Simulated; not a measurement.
# LiFeN: the effect of Hubbard term

The system is LiFeN.

```
Fe N Li
1.0
     3.10060    0.00000    0.00000
    -1.55030    2.68520    0.00000
     0.00000    0.00000    4.14534
Fe N Li
1 1 1
Direct
  0.33333 0.66667 0.50000
  0.00000 0.00000 0.50000
  0.00000 0.00000 0.00000
```

The cell comes from a database or a generator and needn't be the stable form of this composition.

Alike in all runs:

| Item | Value |
| --- | --- |
| Program | unnamed code |
| Task | projected density of states |
| Functional | PBE |
| Potentials or basis | built-in PAW |
| Cutoff | 420 eV (not typed: the program's choice for these potentials) |
| k mesh | 10 × 10 × 7 |
| Occupations | fermi-dirac, width 0.05 eV |
| Spin | collinear spin, ferromagnetic start |
| Starting moments | [3.0, 0.0, 0.0] μB |
| Hubbard projectors | ortho-atomic (the default) |
| Double counting | fll (the default) |

Question: One run gave: pressure 17.1 GPa; moment 2.86 μB. Which Hubbard term did it use?
A. Fe d U = 5 eV
B. Fe d U = 1 eV
C. Fe d U = 6 eV
D. Fe d U = 2 eV
E. Fe d U = 4 eV

Answer: D.

```csv
Hubbard term,pressure (GPa),moment (μB)
none,-1.1,0.11
Fe d U = 1 eV,12.0,2.51
Fe d U = 2 eV,17.1,2.86
Fe d U = 3 eV,19.4,2.94
Fe d U = 4 eV,26.2,3.38
Fe d U = 5 eV,28.9,3.45
Fe d U = 6 eV,31.9,3.53
Fe d U = 8 eV,38.5,3.73
```

Caveats: the density of states is complete only up to the lowest level of the last band computed; the magnetic or orbital state may not be the lowest (some runs); a cell with one magnetic atom can't hold antiferromagnetic order, which such compounds often take (some runs); the pressure on the cell as given is tens of GPa (some runs); the starting moments weren't kept (some runs).

Time and hardware: 8 timed runs behind this (inputs of 3 atoms) took 15 to 88 s of wall time each (median 18 s), on 2 threads of Arm Neoverse V2. Launch command: `dft run input.yaml --threads 2 --pin off --max-ram 5632MiB --backend cpu --events-out ev --progress --plain --runs-dir out`. The hosts were shared, and the program was a development build.
